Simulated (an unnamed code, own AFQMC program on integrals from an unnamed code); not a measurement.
# The selenium atom (triplet): quantum Monte Carlo beside coupled cluster, aug-cc-pVTZ

Aim: compute the selenium atom (triplet) with auxiliary-field quantum Monte Carlo on the same integrals as coupled cluster, and set the energies side by side.

Program: unnamed code, Gaussian basis, and an in-house AFQMC program on its integrals; all values are calculated. Level of theory: aug-cc-pVTZ, frozen cores. These are calculated values, not measurements.

The runs, in order: PBE (unrestricted); r2SCAN (unrestricted); PBE0 (unrestricted); B3LYP (unrestricted); CCSD(T) on UHF; wB97M-V (unrestricted); B2PLYP (unrestricted); CCSDT(Q) on UHF; Phaseless AFQMC, CISD trial on UHF; Phaseless AFQMC, single-determinant trial on UHF; Free-projection AFQMC, CISD trial on UHF.

**1. The atom**

A free atom, in its lowest state of this spin that the program finds. No spin-orbit coupling is included. The filled d shell of Se may be among the frozen orbitals whatever the setting's name suggests; the logs give the count.

1 atom, charge 0, spin multiplicity 3.

**2. PBE (unrestricted)**

File in.yaml:

```yaml
crystal:
  periodic: [false, false, false]
  atoms:
    - {symbol: Se, position_ang: [0.000000, 0.000000, 0.000000]}
basis:
  gaussian: {orbitals: aug-cc-pVTZ}
magnetization: {spin_polarized: true, initial_magnetization: 2}
hamiltonian: {xc: {name: PBE}}
output: {orbitals: {seedname: orbitals}}
```

The run is started by

```bash
$ dft run in.yaml --threads 1 --pin off --events-out ev --progress --plain --max-ram 8192MiB --backend cpu
```

Log:

```text
Functional definition: PBE
  name "PBE"
  cite "Perdew, Burke & Ernzerhof, Phys. Rev. Lett. 77, 3865 (1996) doi:10.1103/PhysRevLett.77.3865"
  parent pbe
  parameter kappa = 0.804
  parameter beta = 0.06672455060314922
  exchange = pbe_x(kappa = kappa, mu = beta*pi^2/3)
  correlation = pbe_c(beta = beta)
435 factors; their error is unknown
mean field evaluation 1: about -65338.9872 eV, gradient 6.2e0 eV
mean field evaluation 2: about -65339.1255 eV, gradient 2.3e0 eV
mean field evaluation 4: about -65339.1460 eV, gradient 1.9e-1 eV
mean field evaluation 8: about -65339.1445 eV, gradient 4.3e-4 eV
mean field evaluation 16: about -65339.1445 eV, gradient 4.1e-3 eV
mean field -65339.14448593 eV, -2401.1692713951 hartree, gradient 3.8e-5 eV, S^2 2.003243; 2 other end points of the search recorded, 0 dependent functions left out
reference -65339.14452220 eV, -2401.1692727280 hartree; 18, 16 occupied and 41, 43 virtual orbitals, 435 factors
Total energy: -65339.14452220 eV, -2401.1692727280 hartree
```

It took 1.4 s on 1 thread of AMD EPYC 7R13 (Zen 3), shared host.

From the report: ⟨S²⟩ of the determinant 2.003 (pure triplet: 2.00).

**3. r2SCAN (unrestricted)**

Changes to in.yaml since step 2:

```diff
@@ -7,3 +7,2 @@
 magnetization: {spin_polarized: true, initial_magnetization: 2}
-hamiltonian: {xc: {name: PBE}}
-output: {orbitals: {seedname: orbitals}}
+hamiltonian: {xc: {name: r2SCAN}}
```

Launched as before.

Log (excerpt; [...] marks lines left out):

```text
Functional definition: r2SCAN
  name "r2SCAN"
  cite "Furness, Kaplan, Ning, Perdew & Sun, J. Phys. Chem. Lett. 11, 8208 (2020) doi:10.1021/acs.jpclett.0c02405"
  cite "Furness, Kaplan, Ning, Perdew & Sun, J. Phys. Chem. Lett. 11, 9248 (2020) doi:10.1021/acs.jpclett.0c03077"
  parent r2scan
[...]
435 factors; their error is unknown
[...]
mean field -65348.68020202 eV, -2401.5197024977 hartree, gradient 6.4e-5 eV, S^2 2.005835; 2 other end points of the search recorded, 0 dependent functions left out
reference -65348.68021364 eV, -2401.5197029249 hartree; 18, 16 occupied and 41, 43 virtual orbitals, 435 factors
Total energy: -65348.68021364 eV, -2401.5197029249 hartree
```

Run time: 3.3 s. Hardware: 1 thread of AMD EPYC 7R13 (Zen 3), shared host.

From the report: ⟨S²⟩ of the determinant 2.006 (pure triplet: 2.00).

**4. PBE0 (unrestricted)**

Changes to in.yaml since step 3:

```diff
@@ -7,2 +7,3 @@
 magnetization: {spin_polarized: true, initial_magnetization: 2}
-hamiltonian: {xc: {name: r2SCAN}}
+hamiltonian: {xc: {name: PBE0}}
+output: {orbitals: {seedname: orbitals}}
```

Launched as before.

Log:

```text
Functional definition: PBE0
  name "PBE0"
  cite "Adamo & Barone, J. Chem. Phys. 110, 6158 (1999) doi:10.1063/1.478522"
  cite "Perdew, Burke & Ernzerhof, Phys. Rev. Lett. 77, 3865 (1996) doi:10.1103/PhysRevLett.77.3865"
  parent pbe
  parameter a = 0.25
  parameter kappa = 0.804
  parameter beta = 0.06672455060314922
  exchange = (1 - a)*pbe_x(kappa = kappa, mu = beta*pi^2/3) + a*exact_x
  correlation = pbe_c(beta = beta)
369 factors; integrals over basis functions are off by at most 1.1e-4 eV
mean field evaluation 1: about -65341.2224 eV, gradient 4.4e0 eV
mean field evaluation 2: about -65341.3262 eV, gradient 9.8e-1 eV
mean field evaluation 4: about -65341.3308 eV, gradient 2.6e-1 eV
mean field evaluation 8: about -65341.3312 eV, gradient 2.0e-3 eV
mean field -65341.33125004 eV, -2401.2496334940 hartree, gradient 8.5e-6 eV, S^2 2.004325; 0 other end points of the search recorded, 0 dependent functions left out
reference -65341.33127445 eV, -2401.2496343911 hartree; 18, 16 occupied and 41, 43 virtual orbitals, 369 factors
Total energy: -65341.33127445 eV, -2401.2496343911 hartree
```

Wall time 1.1 s (1 thread of AMD EPYC 7R13 (Zen 3), shared host).

From the report: ⟨S²⟩ of the determinant 2.004 (pure triplet: 2.00).

**5. B3LYP (unrestricted)**

Changes to in.yaml since step 4:

```diff
@@ -7,3 +7,2 @@
 magnetization: {spin_polarized: true, initial_magnetization: 2}
-hamiltonian: {xc: {name: PBE0}}
-output: {orbitals: {seedname: orbitals}}
+hamiltonian: {xc: {name: B3LYP}}
```

Same command.

Log (excerpt; [...] marks lines left out):

```text
Functional definition: B3LYP
  name "B3LYP"
  cite "Stephens, Devlin, Chabalowski & Frisch, J. Phys. Chem. 98, 11623 (1994) doi:10.1021/j100096a001"
  cite "Becke, Phys. Rev. A 38, 3098 (1988) doi:10.1103/PhysRevA.38.3098"
  cite "Lee, Yang & Parr, Phys. Rev. B 37, 785 (1988) doi:10.1103/PhysRevB.37.785"
  cite "Vosko, Wilk & Nusair, Can. J. Phys. 58, 1200 (1980) doi:10.1139/p80-159"
[...]
369 factors; integrals over basis functions are off by at most 1.1e-4 eV
[...]
mean field -65350.06237520 eV, -2401.5704964253 hartree, gradient 6.6e-5 eV, S^2 2.003047; 0 other end points of the search recorded, 0 dependent functions left out
reference -65350.06253967 eV, -2401.5705024697 hartree; 18, 16 occupied and 41, 43 virtual orbitals, 369 factors
Total energy: -65350.06253967 eV, -2401.5705024697 hartree
```

Run time: 1.2 s. Hardware: 1 thread of AMD EPYC 7R13 (Zen 3), shared host.

From the report: ⟨S²⟩ of the determinant 2.003 (pure triplet: 2.00).

**6. CCSD(T) on UHF**

Changes to in.yaml since step 5:

```diff
@@ -7,2 +7,2 @@
 magnetization: {spin_polarized: true, initial_magnetization: 2}
-hamiltonian: {xc: {name: B3LYP}}
+correlation: {method: ccsd_t, electrons: outside_noble_gas, hamiltonian_folder: ham}
```

The run is started by

```bash
$ dft run in.yaml --threads 1 --pin off --events-out ev --progress --plain --max-ram 24576MiB --backend cuda --devices 0, --max-vram 18GiB
```

Log (excerpt; [...] marks lines left out):

```text
Functional definition: HF
  name "HF"
  cite "Fock, Z. Phys. 61, 126 (1930) doi:10.1007/BF01340294"
  parent pbe
[...]
369 factors; integrals over basis functions are off by at most 1.1e-4 eV
[...]
mean field -65303.85914947 eV, -2399.8725591974 hartree, gradient 1.4e-6 eV, S^2 2.011524; 3 other end points of the search recorded, 0 dependent functions left out
14 core orbitals not correlated: weight in the atoms' cores, before any rotation towards them, 1.000 or more for the frozen orbitals, at most 0.000 for the correlated occupied ones
reference -65303.85914947 eV, -2399.8725591974 hartree; 4, 2 occupied and 41, 43 virtual orbitals, 369 factors
second order -2.75645846 eV of doubles, -0.00000000 eV of singles
cycle   1  -3.15201677 eV  change   -4.0e-1 eV  update   4.2e-2
[...]
cycle   8  -3.27497619 eV  change    6.5e-6 eV  update   7.4e-6
perturbative correction -0.10714087 eV, -0.0039373544 hartree
Total energy: -65307.24126653 eV, -2399.9968497068 hartree
```

It took 10 s on 1 × NVIDIA H100 80GB HBM3 with 1 thread of AMD EPYC 7R13 (Zen 3), shared host.

From the report: ⟨S²⟩ of the determinant 2.012 (pure triplet: 2.00); correlation -3.3821 eV; T1 0.009; largest double amplitude 0.04.

This run also writes the integrals to the folder ham.

**7. wB97M-V (unrestricted)**

File in.yaml:

```yaml
crystal:
  periodic: [false, false, false]
  atoms:
    - {symbol: Se, position_ang: [0.000000, 0.000000, 0.000000]}
basis:
  gaussian: {orbitals: aug-cc-pVTZ}
magnetization: {spin_polarized: true, initial_magnetization: 2}
hamiltonian: {xc: {name: wB97M-V}}
output: {orbitals: {seedname: orbitals}}
```

The run is started by

```bash
$ dft run in.yaml --threads 1 --pin off --events-out ev --progress --plain --max-ram 8192MiB --backend cpu
```

Log (excerpt; [...] marks lines left out):

```text
Functional definition: wB97M-V
  name "wB97M-V"
  cite "Mardirossian & Head-Gordon, J. Chem. Phys. 144, 214110 (2016) doi:10.1063/1.4952647"
  cite "Becke, J. Chem. Phys. 107, 8554 (1997) doi:10.1063/1.475007"
  cite "Vydrov & Van Voorhis, J. Chem. Phys. 133, 244103 (2010) doi:10.1063/1.3521275"
  # Of w^i u^j: cxij and so on, Table III.
[...]
  gx(w, u) = 1 - cx + cx01*u + cx10*w
  gss(w, u) = css00 + css04*u^4 + css10*w + css20*w^2 + css43*w^4*u^3
  gos(w, u) = cos00 + cos10*w + (cos20 + cos21*u)*w^2 + (cos60 + cos61*u)*w^6
[...]
      + integral(e_c_pw_mod_opposite_spin*gos(b97_w_opposite, b97_u_opposite)) + vv10(b, c)
369 factors; integrals over basis functions are off by at most 1.1e-4 eV
88 factors; integrals over basis functions are off by at most 1.3e-4 eV
[...]
mean field -65345.50861544 eV, -2401.4031488408 hartree, gradient 3.6e-5 eV, S^2 2.003077; 0 other end points of the search recorded, 0 dependent functions left out
reference -65345.50865553 eV, -2401.4031503141 hartree; 18, 16 occupied and 41, 43 virtual orbitals, 369 factors
Total energy: -65345.50865553 eV, -2401.4031503141 hartree
```

Run time: 3.4 s. Hardware: 1 thread of AMD EPYC 7R13 (Zen 3), shared host.

From the report: ⟨S²⟩ of the determinant 2.003 (pure triplet: 2.00).

**8. B2PLYP (unrestricted)**

Changes to in.yaml since step 7:

```diff
@@ -7,3 +7,3 @@
 magnetization: {spin_polarized: true, initial_magnetization: 2}
-hamiltonian: {xc: {name: wB97M-V}}
-output: {orbitals: {seedname: orbitals}}
+hamiltonian: {xc: {name: B2PLYP}}
+correlation: {electrons: outside_noble_gas}
```

The command is unchanged.

Log (excerpt; [...] marks lines left out):

```text
Functional definition: B2PLYP
  name "B2PLYP"
  cite "Grimme, J. Chem. Phys. 124, 034108 (2006) doi:10.1063/1.2148954"
  cite "Becke, Phys. Rev. A 38, 3098 (1988) doi:10.1103/PhysRevA.38.3098"
  cite "Lee, Yang & Parr, Phys. Rev. B 37, 785 (1988) doi:10.1103/PhysRevB.37.785"
[...]
369 factors; integrals over basis functions are off by at most 1.1e-4 eV
[...]
mean field -65336.98101398 eV, -2401.0897652675 hartree, gradient 3.6e-6 eV, S^2 2.005327; 0 other end points of the search recorded, 0 dependent functions left out
14 core orbitals not correlated: weight in the atoms' cores, before any rotation towards them, 1.000 or more for the frozen orbitals, at most 0.000 for the correlated occupied ones
reference -65336.98111609 eV, -2401.0897690198 hartree; 4, 2 occupied and 41, 43 virtual orbitals, 369 factors
second order -3.38660643 eV of doubles, -0.00000000 eV of singles
Total energy: -65337.89549983 eV, -2401.1233720024 hartree
```

Run time: 1.1 s. Hardware: 1 thread of AMD EPYC 7R13 (Zen 3), shared host.

From the report: ⟨S²⟩ of the determinant 2.005 (pure triplet: 2.00).

[end of part 1 of 2]
